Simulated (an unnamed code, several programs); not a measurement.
MgIn₂Te₄ (I-42m) from a database of computed structures, relaxed with r2SCAN in the unnamed code (plane waves, PAW): it is tetragonal, I-42m (No. 121); a = 6.282 Å, c = 12.771 Å in the conventional setting, 36.00 Å³ an atom. Around Mg lie 4 Te at 2.81 Å; around In lie 4 Te at 2.82 Å; around Te lie 1 Mg at 2.81 Å and 2 In at 2.82 Å. The cell was then scaled with its shape and fractional coordinates held, which makes it stiffer than a relaxed compression. Calculated for a static, non-magnetic cell.

| V (Å³/atom) | E (meV/atom) |
| --- | --- |
| 33.838 | 18.04 |
| 34.918 | 4.26 |
| 35.998 | 0.00 |
| 38.158 | 14.38 |

Problem. Pass a cubic E = c₀ + c₁u + c₂u² + c₃u³, with u = V − 35.728 Å³, through these points.

Solution. c₀ = 0.25, c₁ = -1.891, c₂ = 3.626, c₃ = -0.1872 (meV and Å³).

Problem. Where is the minimum, and what bulk modulus follows?

Solution. dE/du = 0 at u = +0.266, so V₀ = 35.99 Å³. B = V₀ d²E/dV² = 35.99 × (2c₂ + 6c₃u) = 35.99 × 6.953 = 250 meV/Å³, and 1 meV/Å³ is 0.16022 GPa: 40 GPa. A third-order Birch-Murnaghan fit to all five points gives 36.00 Å³ and 40 GPa.

Problem. Predict the energy and the pressure at the withheld volume, 37.078 Å³.

Solution. With u = +1.350: E ≈ 3.84 meV and P = −dE/dV ≈ -1.10 GPa. The run gives 3.79 meV and, from its stress, -1.10 GPa.

Timing: 5 of the runs behind this (r2SCAN single point; inputs of 7 atoms) needed 20 s of wall time each, on 2 threads of Arm Neoverse V1. Launch command: `dft run input.yaml --threads 2 --pin off --max-ram 3686MiB --backend cpu --events-out ev --progress --plain --runs-dir out`. The hosts were shared with other jobs. The unnamed code was a development build.
